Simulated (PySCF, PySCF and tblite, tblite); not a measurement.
# 2,2-difluorocyclohexanone (C6H8F2O): conformers and averaged spectra

Which conformers does 2,2-difluorocyclohexanone (C6H8F2O) (`O=C1CCCCC1(F)F`) populate, and what do their averaged NMR parameters look like?

Computed with tblite 0.8.0 (tight binding) and PySCF 2.14.0 (DFT, with response routines of our own); each step states its level. Atoms count from 0 throughout.

## (1) The molecule as given

17 atoms, charge 0, multiplicity 1; geometry from: MMFF94s geometry.

Bonds of the start (Å): C1–C2 1.50, C1–C6 1.52, C2–C3 1.51, C2–H10 1.10, C2–H9 1.10, C3–C4 1.52, C3–H11 1.11, C3–H12 1.10, C4–C5 1.52, C4–H13 1.10, C4–H14 1.11, C5–C6 1.53, C5–H15 1.11, C5–H16 1.09, C6–F7 1.37, C6–F8 1.36, O0–C1 1.24.

## (2) GFN2-xTB relaxation, conformer 1

Job settings and geometry (Å):

```
{"job": {"xc": "GFN2-xTB", "basis": "xTB", "kind": "relax"}, "charge": 0, "multiplicity": 1}
O      0.521300     2.012400     1.720600
C      0.207200     1.297200     0.761200
C     -1.186900     0.760200     0.610800
C     -1.163600    -0.742900     0.431000
C     -0.221900    -1.181700    -0.677900
C      1.183400    -0.627800    -0.474500
C      1.179900     0.892400    -0.337300
F      2.459900     1.316500    -0.104800
F      0.812700     1.425500    -1.529600
H     -1.651700     1.247900    -0.260200
H     -1.791000     1.030000     1.487100
H     -0.836300    -1.216800     1.379600
H     -2.178800    -1.119900     0.246600
H     -0.178300    -2.274700    -0.737500
H     -0.616600    -0.819800    -1.645300
H      1.630500    -1.076700     0.436100
H      1.823100    -0.909900    -1.315800
```

Started as:

```console
$ OMP_NUM_THREADS=1 python ens_run.py task.json out
```

One launch serves the whole session.

Output:

```text
step      E/eV     max force
  0    -828.82402    3.178
  1    -828.85128    3.892
  2    -828.93244    0.460
  3    -828.93854    0.223
  4    -828.94586    0.246
  5    -828.94886    0.244
  6    -828.95241    0.152
  7    -828.95425    0.146
  8    -828.95582    0.096
  9    -828.95680    0.084
 10    -828.95755    0.081
 11    -828.95827    0.103
 12    -828.95929    0.120
 13    -828.96066    0.118
 14    -828.96222    0.132
 15    -828.96350    0.097
 16    -828.96436    0.072
 17    -828.96498    0.066
 18    -828.96550    0.070
 19    -828.96597    0.075
 20    -828.96638    0.054
 21    -828.96672    0.041
 22    -828.96697    0.036
 23    -828.96697    0.036
 24    -828.96708    0.033
 25    -828.96735    0.054
 26    -828.96744    0.073
 27    -828.96762    0.066
 28    -828.96793    0.044
 29    -828.96807    0.034
 30    -828.96834    0.037
 31    -828.96853    0.036
 32    -828.96871    0.031
 33    -828.96885    0.031
 34    -828.96897    0.025
 35    -828.96906    0.021
 36    -828.96913    0.025
 37    -828.96921    0.025
 38    -828.96931    0.025
 39    -828.96943    0.027
 40    -828.96956    0.030
 41    -828.96970    0.030
 42    -828.96983    0.025
 43    -828.96995    0.025
 44    -828.97008    0.028
 45    -828.97019    0.028
 46    -828.97029    0.022
 47    -828.97034    0.019
 48    -828.97037    0.013
 49    -828.97038    0.010
 50    -828.97039    0.006
 51    -828.97040    0.005
 52    -828.97040    0.004
 53    -828.97040    0.003
```

Hardware: 1 thread of Arm Neoverse V1, shared host.

Gain 0.146 eV; displacement 0.08 Å root mean square.

**GFN2-xTB relaxation, conformer 2**

Job settings and geometry (Å):

```
{"job": {"xc": "GFN2-xTB", "basis": "xTB", "kind": "relax"}, "charge": 0, "multiplicity": 1}
O      1.168100     2.542600     0.025400
C      0.636200     1.432000     0.056700
C     -0.811800     1.248400    -0.293000
C     -1.378500    -0.026700     0.287600
C     -0.605700    -1.270900    -0.161900
C      0.883000    -1.010500    -0.387500
C      1.403800     0.162700     0.437000
F      1.264000    -0.136900     1.766900
F      2.748600     0.271200     0.225900
H     -0.908400     1.239900    -1.383900
H     -1.384300     2.107200     0.090000
H     -1.331300     0.020600     1.392900
H     -2.442200    -0.142200     0.048400
H     -0.735100    -2.067900     0.568300
H     -1.038100    -1.637300    -1.103200
H      1.451600    -1.916500    -0.134700
H      1.072800    -0.803500    -1.444600
```

Output:

```text
step      E/eV     max force
  0    -828.65677    2.830
  1    -828.67597    3.440
  2    -828.74295    0.275
  3    -828.75020    0.228
  4    -828.76200    0.171
  5    -828.76485    0.146
  6    -828.76838    0.122
  7    -828.76967    0.102
  8    -828.77110    0.086
  9    -828.77176    0.069
 10    -828.77214    0.060
 11    -828.77241    0.061
 12    -828.77280    0.051
 13    -828.77330    0.082
 14    -828.77391    0.091
 15    -828.77460    0.070
 16    -828.77530    0.059
 17    -828.77592    0.052
 18    -828.77639    0.048
 19    -828.77676    0.046
 20    -828.77713    0.043
 21    -828.77750    0.044
 22    -828.77785    0.058
 23    -828.77813    0.057
 24    -828.77834    0.033
 25    -828.77834    0.033
 26    -828.77842    0.023
 27    -828.77853    0.028
 28    -828.77856    0.037
 29    -828.77861    0.025
 30    -828.77866    0.020
 31    -828.77869    0.020
 32    -828.77873    0.015
 33    -828.77876    0.018
 34    -828.77879    0.016
 35    -828.77883    0.020
 36    -828.77887    0.019
 37    -828.77892    0.022
 38    -828.77898    0.026
 39    -828.77905    0.031
 40    -828.77913    0.030
 41    -828.77922    0.029
 42    -828.77933    0.032
 43    -828.77948    0.044
 44    -828.77970    0.054
 45    -828.77998    0.054
 46    -828.78030    0.052
 47    -828.78062    0.055
 48    -828.78096    0.045
 49    -828.78128    0.051
 50    -828.78157    0.056
 51    -828.78182    0.041
 52    -828.78205    0.059
 53    -828.78221    0.154
 54    -828.78257    0.054
 55    -828.78290    0.060
 56    -828.78333    0.052
 57    -828.78359    0.045
 58    -828.78391    0.043
 59    -828.78417    0.043
 60    -828.78418    0.165
 61    -828.78466    0.051
 62    -828.78492    0.042
 63    -828.78577    0.099
 64    -828.78604    0.053
 65    -828.78664    0.062
 66    -828.78726    0.221
 67    -828.78861    0.079
 68    -828.78974    0.079
 69    -828.77876    0.907
 70    -828.79160    0.072
 71    -828.79297    0.084
 72    -828.78685    1.025
 73    -828.79705    0.117
 74    -828.79952    0.166
 75    -828.78846    1.065
 76    -828.80421    0.179
 77    -828.80673    0.186
 78    -828.80229    0.714
 79    -828.81280    0.161
 80    -828.81545    0.140
 81    -828.81724    0.426
 82    -828.82428    0.128
 83    -828.82749    0.124
 84    -828.83530    0.265
 85    -828.83903    0.098
 86    -828.84128    0.102
 87    -828.84439    0.217
 88    -828.84618    0.170
 89    -828.84810    0.207
 90    -828.84920    0.136
 91    -828.85005    0.098
 92    -828.85083    0.089
 93    -828.85153    0.065
 94    -828.85203    0.053
 95    -828.85244    0.057
 96    -828.85275    0.072
 97    -828.85312    0.074
 98    -828.85356    0.082
 99    -828.85408    0.067
100    -828.85457    0.059
101    -828.85491    0.038
102    -828.85511    0.034
103    -828.85524    0.028
104    -828.85537    0.030
105    -828.85547    0.025
106    -828.85552    0.027
107    -828.85555    0.016
108    -828.85557    0.011
109    -828.85560    0.010
110    -828.85562    0.016
111    -828.85564    0.016
112    -828.85567    0.011
113    -828.85569    0.013
114    -828.85572    0.013
115    -828.85574    0.014
116    -828.85577    0.016
117    -828.85580    0.013
118    -828.85583    0.014
119    -828.85586    0.016
120    -828.85588    0.017
121    -828.85590    0.016
122    -828.85593    0.013
123    -828.85595    0.009
124    -828.85597    0.010
125    -828.85599    0.011
126    -828.85600    0.010
127    -828.85602    0.010
128    -828.85603    0.009
129    -828.85604    0.007
130    -828.85604    0.005
131    -828.85605    0.005
132    -828.85605    0.004
133    -828.85605    0.003
```

Hardware: 1 thread of Arm Neoverse V1, shared host.

Relaxing gained 0.199 eV and moved the atoms by 0.69 Å on average (rms).

## (3) Shieldings, conformer 1: PBE0/pcSseg-1

Job settings and geometry (Å):

```
{"job": {"xc": "PBE0", "basis": "pcSseg-1", "kind": "nmr", "pop": true}, "charge": 0, "multiplicity": 1}
O      0.600469     1.839444     1.798592
C      0.210662     1.278988     0.814702
C     -1.186909     0.782190     0.575038
C     -1.149636    -0.748489     0.454220
C     -0.227121    -1.177898    -0.681774
C      1.186798    -0.645588    -0.462742
C      1.149783     0.875905    -0.338780
F      2.397814     1.375945    -0.158840
F      0.704524     1.429585    -1.509969
H     -1.559165     1.211788    -0.357492
H     -1.828629     1.094373     1.399051
H     -0.798768    -1.173705     1.397118
H     -2.160446    -1.116535     0.274260
H     -0.194912    -2.266322    -0.744155
H     -0.610588    -0.796343    -1.630371
H      1.618063    -1.043636     0.457704
H      1.841063    -0.907672    -1.296473
```

Output:

```text
coarse grid: 14736 points
cycle   1  E = -507.4989783706  dE =  1.419e+00  |g| = 1.032e+00  |ddm| = 3.657e+00
cycle   2  E = -506.9447027536  dE =  5.543e-01  |g| = 2.042e+00  |ddm| = 2.418e+00
cycle   3  E = -507.6860848872  dE = -7.414e-01  |g| = 2.386e-01  |ddm| = 1.861e+00
cycle   4  E = -507.6961192331  dE = -1.003e-02  |g| = 9.996e-02  |ddm| = 2.374e-01
cycle   5  E = -507.6978253443  dE = -1.706e-03  |g| = 2.008e-02  |ddm| = 8.209e-02
cycle   6  E = -507.6979012076  dE = -7.586e-05  |g| = 6.824e-03  |ddm| = 1.859e-02
cycle   7  E = -507.6979096401  dE = -8.432e-06  |g| = 1.434e-03  |ddm| = 5.865e-03
final grid: 144640 points
cycle   8  E = -507.7767579192  dE = -3.959e-05  |g| = 1.491e-02  |ddm| = 3.621e-02
cycle   9  E = -507.7766416079  dE =  1.163e-04  |g| = 2.908e-02  |ddm| = 3.123e-02
cycle  10  E = -507.7768011813  dE = -1.596e-04  |g| = 2.607e-03  |ddm| = 2.162e-02
cycle  11  E = -507.7768026013  dE = -1.420e-06  |g| = 3.703e-04  |ddm| = 2.080e-03
cycle  12  E = -507.7768026231  dE = -2.185e-08  |g| = 1.395e-04  |ddm| = 4.095e-04
cycle  13  E = -507.7768026257  dE = -2.576e-09  |g| = 4.892e-05  |ddm| = 1.114e-04
cycle  14  E = -507.7768026261  dE = -4.345e-10  |g| = 5.737e-06  |ddm| = 4.205e-05
converged SCF energy = -507.7768026261

GIAO shielding tensors (ppm)
atom      isotropic    diamagn.    paramagn.     s11        s22        s33       span
  0 O     -329.853     395.393    -725.246   -941.600   -411.549    363.591   1305.192
  1 C      -19.897     250.299    -270.196   -114.081    -39.439     93.830    207.911
  2 C      143.024     251.665    -108.641    122.532    142.938    163.604     41.072
  3 C      154.436     247.509     -93.073    141.317    155.136    166.854     25.536
  4 C      160.684     247.831     -87.147    155.038    157.456    169.558     14.520
  5 C      143.674     250.638    -106.964    124.964    145.956    160.102     35.138
  6 C       62.722     245.556    -182.834     40.011     60.681     87.475     47.463
  7 F      307.853     469.755    -161.903    211.780    344.032    367.746    155.966
  8 F      301.193     475.177    -173.983    199.028    319.541    385.010    185.982
  9 H       28.838      30.128      -1.290     25.349     28.623     32.543      7.195
 10 H       29.283      29.609      -0.327     25.244     27.519     35.084      9.840
 11 H       30.137      30.403      -0.266     26.031     28.591     35.789      9.758
 12 H       29.601      29.371       0.231     24.625     27.584     36.594     11.969
 13 H       29.934      29.438       0.496     24.966     27.774     37.062     12.096
 14 H       29.718      30.519      -0.801     26.086     28.506     34.562      8.476
 15 H       29.918      30.591      -0.672     26.242     28.808     34.705      8.464
 16 H       29.128      29.308      -0.181     24.773     27.946     34.664      9.891
```

It took 36 s on 1 thread of Arm Neoverse V1, shared host; peak memory 0.9 GiB.

Key values: HOMO -7.60 eV, LUMO -1.10 eV; dipole 4.14 D.

The fields below are evaluated on a grid from the run's orbitals.

Frontier orbitals at PBE0/pcSseg-1, with the share of their density that lies nearest to each atom:

| orbital | energy (eV) | lies on |
| --- | --- | --- |
| HOMO | -7.60 | O0 54 %; C2, C6 about 10 % each; C1 8 % |
| LUMO | -1.10 | C1 43 %; O0 31 % |

ELF in a plane through or near 10 of the atoms.

Values, 10 rows by 14 columns:
```
0.00 0.00 0.00 0.00 0.00 0.00 0.00 0.00 0.00 0.00 0.00 0.00 0.00 0.00
0.00 0.00 0.00 0.00 0.00 0.00 0.01 0.04 0.02 0.00 0.00 0.00 0.00 0.00
0.00 0.00 0.00 0.08 0.37 0.01 0.20 0.51 0.42 0.01 0.02 0.01 0.00 0.00
0.00 0.00 0.01 0.98 1.00 0.74 0.62 0.23 0.45 0.19 0.84 0.52 0.04 0.00
0.00 0.00 0.00 0.18 0.63 0.28 0.76 0.58 0.83 0.63 0.74 0.79 0.12 0.00
0.00 0.00 0.05 0.82 0.76 0.17 0.52 0.17 0.81 0.70 0.03 0.03 0.00 0.00
0.00 0.00 0.11 0.99 0.93 0.48 0.45 0.37 0.72 0.99 0.99 0.49 0.00 0.00
0.00 0.00 0.00 0.02 0.01 0.40 1.00 0.97 0.06 0.53 0.70 0.02 0.00 0.00
0.00 0.00 0.00 0.00 0.00 0.10 0.81 0.67 0.02 0.00 0.00 0.00 0.00 0.00
0.00 0.00 0.00 0.00 0.00 0.00 0.00 0.00 0.00 0.00 0.00 0.00 0.00 0.00
```
The map spans 10.2 Å across and 10.1 Å up, centred on the molecule. Atoms in the plane (x, y in Å): C1 (0.1, 1.5), C3 (-1.3, -0.5), C4 (-0.2, -1.4), C5 (1.2, -0.8), C6 (1.3, 0.6), F7 (2.5, 1.2), H10 (-2.0, 1.6), H12 (-2.3, -0.9), H13 (-0.3, -2.4), H16 (2.0, -1.4).

On the surface of density 0.002 e/bohr³ the electrostatic potential runs from -1.60 V near O0 to 1.08 V near H15.

## (4) Shieldings, conformer 2: PBE0/pcSseg-1

Job settings and geometry (Å):

```
{"job": {"xc": "PBE0", "basis": "pcSseg-1", "kind": "nmr", "pop": false}, "charge": 0, "multiplicity": 1}
O      1.053820     2.115217    -1.116291
C      0.558234     1.342566    -0.346729
C     -0.904303     1.271666    -0.001609
C     -1.341062    -0.157472     0.338275
C     -0.544315    -1.146142    -0.511094
C      0.924525    -1.146424    -0.077058
C      1.373356     0.248295     0.368107
F      1.201334     0.387992     1.721663
F      2.704459     0.413303     0.166863
H     -1.465399     1.673718    -0.847437
H     -1.072370     1.937636     0.848880
H     -1.168038    -0.368960     1.394416
H     -2.408799    -0.265468     0.146729
H     -0.950658    -2.152477    -0.409281
H     -0.622521    -0.856532    -1.561364
H      1.078969    -1.820803     0.768001
H      1.575770    -1.464084    -0.891982
```

Output:

```text
coarse grid: 14736 points
cycle   1  E = -507.4892774672  dE =  1.422e+00  |g| = 1.037e+00  |ddm| = 3.707e+00
cycle   2  E = -506.9265552159  dE =  5.627e-01  |g| = 2.055e+00  |ddm| = 2.482e+00
cycle   3  E = -507.6779793166  dE = -7.514e-01  |g| = 2.423e-01  |ddm| = 1.922e+00
cycle   4  E = -507.6883567665  dE = -1.038e-02  |g| = 1.002e-01  |ddm| = 2.472e-01
cycle   5  E = -507.6900570915  dE = -1.700e-03  |g| = 2.068e-02  |ddm| = 8.407e-02
cycle   6  E = -507.6901375420  dE = -8.045e-05  |g| = 6.905e-03  |ddm| = 1.879e-02
cycle   7  E = -507.6901461806  dE = -8.639e-06  |g| = 1.427e-03  |ddm| = 5.875e-03
final grid: 144640 points
cycle   8  E = -507.7701866039  dE = -4.080e-05  |g| = 1.428e-02  |ddm| = 3.498e-02
cycle   9  E = -507.7700801743  dE =  1.064e-04  |g| = 2.783e-02  |ddm| = 3.058e-02
cycle  10  E = -507.7702262434  dE = -1.461e-04  |g| = 2.538e-03  |ddm| = 2.131e-02
cycle  11  E = -507.7702275897  dE = -1.346e-06  |g| = 3.683e-04  |ddm| = 2.061e-03
cycle  12  E = -507.7702276109  dE = -2.121e-08  |g| = 1.449e-04  |ddm| = 3.835e-04
cycle  13  E = -507.7702276138  dE = -2.897e-09  |g| = 4.494e-05  |ddm| = 1.173e-04
cycle  14  E = -507.7702276141  dE = -3.677e-10  |g| = 5.506e-06  |ddm| = 3.965e-05
converged SCF energy = -507.7702276141

GIAO shielding tensors (ppm)
atom      isotropic    diamagn.    paramagn.     s11        s22        s33       span
  0 O     -351.900     395.693    -747.593   -989.439   -440.090    373.829   1363.268
  1 C      -21.203     250.317    -271.520   -113.224    -42.330     91.945    205.169
  2 C      145.799     251.246    -105.447    130.489    143.390    163.517     33.028
  3 C      162.617     248.458     -85.841    152.934    164.884    170.033     17.099
  4 C      163.008     248.240     -85.233    157.794    161.287    169.942     12.149
  5 C      146.470     249.251    -102.782    127.325    143.927    168.157     40.831
  6 C       63.620     245.306    -181.686     41.654     60.520     88.687     47.033
  7 F      285.528     475.397    -189.870    186.885    313.142    356.556    169.672
  8 F      303.411     469.919    -166.508    190.606    345.613    374.015    183.409
  9 H       29.274      29.878      -0.604     24.788     28.533     34.501      9.714
 10 H       28.882      28.839       0.044     25.517     26.771     34.359      8.843
 11 H       29.475      30.717      -1.242     26.564     27.979     33.884      7.319
 12 H       29.891      29.507       0.385     24.883     27.558     37.232     12.349
 13 H       29.948      29.435       0.512     25.110     27.544     37.189     12.080
 14 H       30.380      30.664      -0.284     26.563     28.173     36.405      9.842
 15 H       29.174      29.491      -0.317     25.423     28.506     33.593      8.170
 16 H       29.393      29.669      -0.275     24.661     28.546     34.974     10.313
```

Run time: 27 s. Hardware: 1 thread of Arm Neoverse V1, shared host; peak memory 0.91 GiB.

This run: HOMO -7.59 eV, LUMO -1.15 eV; dipole 4.03 D.

## (5) Boltzmann average: properties at PBE0/pcSseg-1

Job settings and geometry (Å):

```
{"job": {"study": "conf", "smiles": "O=C1CCCCC1(F)F", "search": {"seed": 9482, "n_embed": 60, "ff_keep": 14, "window": 3.0, "nmax": 10, "temps": [180, 230, 298.15, 330, 400], "t_ref": 298.15, "order": 0.001}, "level": {"nmr": {"xc": "PBE0", "basis": "pcSseg-1"}}, "kind": "conf"}, "charge": 0, "multiplicity": 1}
O      0.600469     1.839444     1.798592
C      0.210662     1.278988     0.814702
C     -1.186909     0.782190     0.575038
C     -1.149636    -0.748489     0.454220
C     -0.227121    -1.177898    -0.681774
C      1.186798    -0.645588    -0.462742
C      1.149783     0.875905    -0.338780
F      2.397814     1.375945    -0.158840
F      0.704524     1.429585    -1.509969
H     -1.559165     1.211788    -0.357492
H     -1.828629     1.094373     1.399051
H     -0.798768    -1.173705     1.397118
H     -2.160446    -1.116535     0.274260
H     -0.194912    -2.266322    -0.744155
H     -0.610588    -0.796343    -1.630371
H      1.618063    -1.043636     0.457704
H      1.841063    -0.907672    -1.296473
```

Output:

```text
conformer  sym    E(xTB)   E(DFT)   G(298.15 K)  weight  dipole/D
    1     C1      0.000    0.000    0.000   0.9986    4.136
    2     C1      2.637    4.117    3.894   0.0014    4.026

mean shielding (ppm) by class
class atoms           180 K      230 K   298.15 K      330 K      400 K
  0 O  0           -329.853   -329.857   -329.883   -329.911   -330.018
  1 C  1            -19.897    -19.897    -19.899      -19.9    -19.907
  2 C  2            143.024    143.025    143.028    143.032    143.045
  3 C  3            154.436    154.437    154.447    154.457    154.497
  4 C  4            160.684    160.685    160.687     160.69    160.702
  5 C  5            143.674    143.675    143.678    143.682    143.695
  6 C  6             62.722     62.722     62.723     62.724     62.729
  7 F  7,8          304.523    304.521    304.509    304.496    304.447
  8 H  9,10          29.061     29.061     29.061     29.061     29.061
  9 H  11,12         29.869     29.869     29.869     29.869     29.868
 10 H  13,14         29.826     29.826     29.826     29.827     29.828
 11 H  15,16         29.523     29.523     29.523     29.522     29.521
```

Hardware: 1 thread of Arm Neoverse V1, shared host.

The search (ETKDG and KDG, MMFF94s, GFN2-xTB) embedded 60 structures, kept 2 distinct ones after the force field and 2 after xTB; 2 within 3.0 kcal/mol were carried on. Energies: PBE0/pcSseg-1 with D3(BJ).

Conformer by conformer (298 K):

| no. | group | mirror pair | ΔE xTB | ΔE DFT | ΔG | weight (%) | μ (D) | A, B, C (GHz) |
| --- | --- | --- | --- | --- | --- | --- | --- | --- |
| 1 | C1 | yes | 0.00 | 0.00 | 0.00 | 99.9 | 4.14 | 2.21, 1.70, 1.27 |
| 2 | C1 | yes | 2.64 | 4.12 | 3.89 | 0.1 | 4.03 | 2.19, 1.68, 1.33 |

Energies in kcal/mol. ΔG holds xTB vibrations and rotation, symmetry numbers and mirror pairs.

Weights (%) by temperature:

| no. | 180 K | 230 K | 298 K | 330 K | 400 K |
| --- | --- | --- | --- | --- | --- |
| 1 | 100.0 | 100.0 | 99.9 | 99.7 | 99.2 |
| 2 | 0.0 | 0.0 | 0.1 | 0.3 | 0.8 |

Other ways of weighting, at the same temperature:

| scheme | 1 | 2 | mean μ (D) |
| --- | --- | --- | --- |
| DFT free energy | 100 | 0 | 4.14 |
| DFT energy, symmetry counted | 100 | 0 | 4.14 |
| DFT energy alone | 100 | 0 | 4.14 |
| xTB energy, symmetry counted | 99 | 1 | 4.13 |
| xTB free energy | 98 | 2 | 4.13 |
| lowest conformer only | 100 | 0 | 4.14 |
| equal weights | 50 | 50 | 4.08 |
| conformers found from three starts alone | 100 | 0 | 4.14 |

Shifts against references run at the same level (¹⁷O H2O 336.1, ¹H TMS 31.72, ¹³C TMS 186.9, ¹⁹F CFCl3 170.9 ppm of shielding), by class of atoms, at 298 K:

| atoms | environment | no. 1 | no. 2 | average | measured |
| --- | --- | --- | --- | --- | --- |
| C1 | ketone carbonyl carbon | 206.8 | 208.1 | 206.8 | – |
| C6 | fully substituted sp3 carbon bonded to 2 F, α to a carbonyl | 124.2 | 123.3 | 124.2 | – |
| C2 | sp3 CH2 α to a carbonyl | 43.9 | 41.1 | 43.9 | – |
| C5 | sp3 CH2 in a ring | 43.3 | 40.5 | 43.2 | – |
| C3 | sp3 CH2 in a ring | 32.5 | 24.3 | 32.5 | – |
| C4 | sp3 CH2 in a ring | 26.2 | 23.9 | 26.2 | – |
| H9, H10 | hydrogen on an sp3 CH2 α to a carbonyl | 2.66 | 2.64 | 2.66 | – |
| H15, H16 | hydrogen on an sp3 CH2 in a ring | 2.19 | 2.43 | 2.19 | – |
| H13, H14 | hydrogen on an sp3 CH2 in a ring | 1.89 | 1.55 | 1.89 | – |
| H11, H12 | hydrogen on an sp3 CH2 in a ring | 1.85 | 2.03 | 1.85 | – |
| O0 | ketone oxygen | 665.9 | 688.0 | 666.0 | – |
| F7, F8 | fluorine of a CF2 group | -133.6 | -123.5 | -133.6 | -111.0 |

Measured: G. Saielli, R. Bini, A. Bagno, Computational 19F NMR. 2. Organic compounds, RSC Adv. 2014, ESI (exp. from Berger-Braun-Kalinowski 1994 and Everett 1995).

Effective distances for nuclear Overhauser effects, ⟨r⁻⁶⟩^(−1/6) over all pairs of two classes (Å): H11···H13 2.57; H9···H11 2.58; H13···H15 2.58; H9···H13 3.11; H11···H15 3.15.

## (6) What came out

| quantity | value |
| --- | --- |
| conformers | 2; the first in weight is no. 1 (C1), 100 % at 298 K |
| root-mean-square dipole | 4.14 D |
| averaged ¹³C shifts (PBE0/pcSseg-1) | 206.8, 124.2, 43.9, 43.2, 32.5, 26.2 ppm |
| averaged ¹H shifts (PBE0/pcSseg-1) | 2.66, 2.19, 1.89, 1.85 ppm |
| averaged ¹⁹F shifts (PBE0/pcSseg-1) | -133.6 ppm |

What this shows: At 298 K conformer 1 holds 100 % of the ensemble (100 % at 180 K, 99 % at 400 K). Against 1 measured ¹⁹F shift the average misses by 22.6 ppm, the leading conformer alone by 22.6 ppm. Vibration and solvent are missing from the shifts, so part of that gap is not the functional's.
